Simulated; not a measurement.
# Zr2S: one candidate structure

Aim: relax Zr2S from this start, structure listed in a database for this formula (Pnnm, No. 58), and see where it ends.

Program: an electronic-structure code. Level of theory: DFT PBE, scalar-relativistic, plane waves, PAW. These are calculated values, not measurements.

## Step 1: The system as given

It takes space group Pnnm (No. 58, orthorhombic). Conventional cell: a = 12.375 Å, b = 15.364 Å, c = 3.536 Å, α = 90.00°, β = 90.00°, γ = 90.00°. Around Zr (site symmetry m) lie 4 S at 2.65 to 2.67 Å. Around Zr (site symmetry m) lie 4 S at 2.66 Å. Zr (site symmetry m) is surrounded by 3 S at 2.66 to 2.82 Å. Zr (site symmetry m) has 3 S at 2.73 to 2.83 Å and 8 Zr at 3.08 to 3.22 Å as nearest neighbours. Zr (site symmetry m) has 5 S at 2.65 to 2.70 Å as nearest neighbours. Zr (site symmetry m) is surrounded by 4 S at 2.63 to 2.87 Å. S (site symmetry m) is surrounded by 8 Zr at 2.66 to 2.83 Å. S (site symmetry m) is surrounded by 8 Zr at 2.66 to 2.87 Å. Only part of the 9 independent sites is listed.

Coordinates:

```cif
data_structure
_symmetry_space_group_name_H-M 'Pnnm'
_symmetry_Int_Tables_number 58
_cell_length_a 12.3748
_cell_length_b 15.3638
_cell_length_c 3.5364
_cell_angle_alpha 90.000
_cell_angle_beta 90.000
_cell_angle_gamma 90.000
_cell_volume 672.35
loop_
_atom_site_label
_atom_site_type_symbol
_atom_site_symmetry_multiplicity
_atom_site_Wyckoff_symbol
_atom_site_fract_x
_atom_site_fract_y
_atom_site_fract_z
_atom_site_occupancy
Zr1 Zr 4 g 0.65589 0.47509 0.50000 1
Zr2 Zr 4 g 0.57422 0.25108 0.50000 1
Zr3 Zr 4 g 0.08579 0.41842 0.50000 1
Zr4 Zr 4 g 0.96610 0.10974 0.50000 1
Zr5 Zr 4 g 0.29727 0.29577 0.50000 1
Zr6 Zr 4 g 0.37377 0.08086 0.50000 1
S1 S 4 g 0.92186 0.29079 0.50000 1
S2 S 4 g 0.74665 0.07887 0.50000 1
S3 S 4 g 0.18012 0.15175 0.50000 1
```

(A quick probe on a coarse mesh, which set the mesh and smearing, is not shown.)

## Step 3: Full relaxation

Contents of input.yaml:

```yaml
crystal:
  lattice:
    - [12.3747980004, 0.0, 0.0]
    - [0.0, 15.3638205904, 0.0]
    - [0.0, 0.0, 3.5363827]
  atoms:
    - { symbol: Zr, position: [0.6558854, 0.47509449, 0.5] }
    - { symbol: Zr, position: [0.3441146, 0.52490551, 0.5] }
    - { symbol: Zr, position: [0.8441146, 0.97509449, 0.0] }
    - { symbol: Zr, position: [0.1558854, 0.02490551, 0.0] }
    - { symbol: Zr, position: [0.57422108, 0.25108326, 0.5] }
    - { symbol: Zr, position: [0.42577892, 0.74891674, 0.5] }
    - { symbol: Zr, position: [0.92577892, 0.75108326, 0.0] }
    - { symbol: Zr, position: [0.07422109, 0.24891674, 0.0] }
    - { symbol: Zr, position: [0.08578737, 0.41842348, 0.5] }
    - { symbol: Zr, position: [0.91421264, 0.58157652, 0.5] }
    - { symbol: Zr, position: [0.41421263, 0.91842348, 0.0] }
    - { symbol: Zr, position: [0.58578737, 0.08157652, 0.0] }
    - { symbol: Zr, position: [0.96609989, 0.10974292, 0.5] }
    - { symbol: Zr, position: [0.03390011, 0.89025708, 0.5] }
    - { symbol: Zr, position: [0.53390011, 0.60974292, 0.0] }
    - { symbol: Zr, position: [0.46609989, 0.39025708, 0.0] }
    - { symbol: Zr, position: [0.2972743, 0.29576685, 0.5] }
    - { symbol: Zr, position: [0.7027257, 0.70423315, 0.5] }
    - { symbol: Zr, position: [0.2027257, 0.79576685, 0.0] }
    - { symbol: Zr, position: [0.7972743, 0.20423315, 0.0] }
    - { symbol: Zr, position: [0.37377407, 0.08085774, 0.5] }
    - { symbol: Zr, position: [0.62622593, 0.91914226, 0.5] }
    - { symbol: Zr, position: [0.12622593, 0.58085774, 0.0] }
    - { symbol: Zr, position: [0.87377407, 0.41914226, 0.0] }
    - { symbol: S, position: [0.9218635, 0.29078963, 0.5] }
    - { symbol: S, position: [0.0781365, 0.70921037, 0.5] }
    - { symbol: S, position: [0.5781365, 0.79078963, 0.0] }
    - { symbol: S, position: [0.4218635, 0.20921037, 0.0] }
    - { symbol: S, position: [0.74665064, 0.0788686, 0.5] }
    - { symbol: S, position: [0.25334936, 0.9211314, 0.5] }
    - { symbol: S, position: [0.75334936, 0.5788686, 0.0] }
    - { symbol: S, position: [0.24665064, 0.4211314, 0.0] }
    - { symbol: S, position: [0.18011532, 0.15175491, 0.5] }
    - { symbol: S, position: [0.81988468, 0.84824509, 0.5] }
    - { symbol: S, position: [0.31988468, 0.65175491, 0.0] }
    - { symbol: S, position: [0.68011532, 0.34824509, 0.0] }
basis:
  ecutwfc: 420
kpoints:
  mp_grid: { grid: [4, 4, 10] }
hamiltonian:
  xc: pbe
scf:
  occupations: { method: gaussian, width: 0.1 }
output:
  forces: true
  stress: true
  eigenvalues: true
relax:
  adjacent_minimum: "off"
  f_tol: 0.01
  max_steps: 80
  cell: { stress_tol: 0.05 }
```

Command:

```console
$ dft run input.yaml --threads 4 --pin off --max-ram 10240MiB --backend cpu --events-out ev --progress --plain --runs-dir out
```

What does the calculation give?

**Answer**, as computed:

Formation energies count from the elements, computed with the same settings in runs not shown here.

```
                          quantity                                                                        value
                              cell  a = 12.368 Å, b = 15.351 Å, c = 3.541 Å, α = 90.00°, β = 90.00°, γ = 90.00°
                       space group                                                                Pnnm (No. 58)
                            volume                                                                18.68 Å³/atom
                   gap on the mesh                                                                 none (metal)
formation energy from the elements                                                               -1.132 eV/atom
```

What this shows: The space group stayed Pnnm, and from the first guess the volume stayed at 18.68 Å³/atom. With -1.13 eV/atom it lies under the elements, which doesn't yet make it stable against other compounds of them.

Wall times with 36 atoms in the input: PBE single point, 79 s; PBE cell relaxation, 26 min. They ran on 4 threads of Arm Neoverse V2. The times give a sense of scale, and aren't a controlled comparison. The hosts were shared, so the times are rough. The program was a development build.
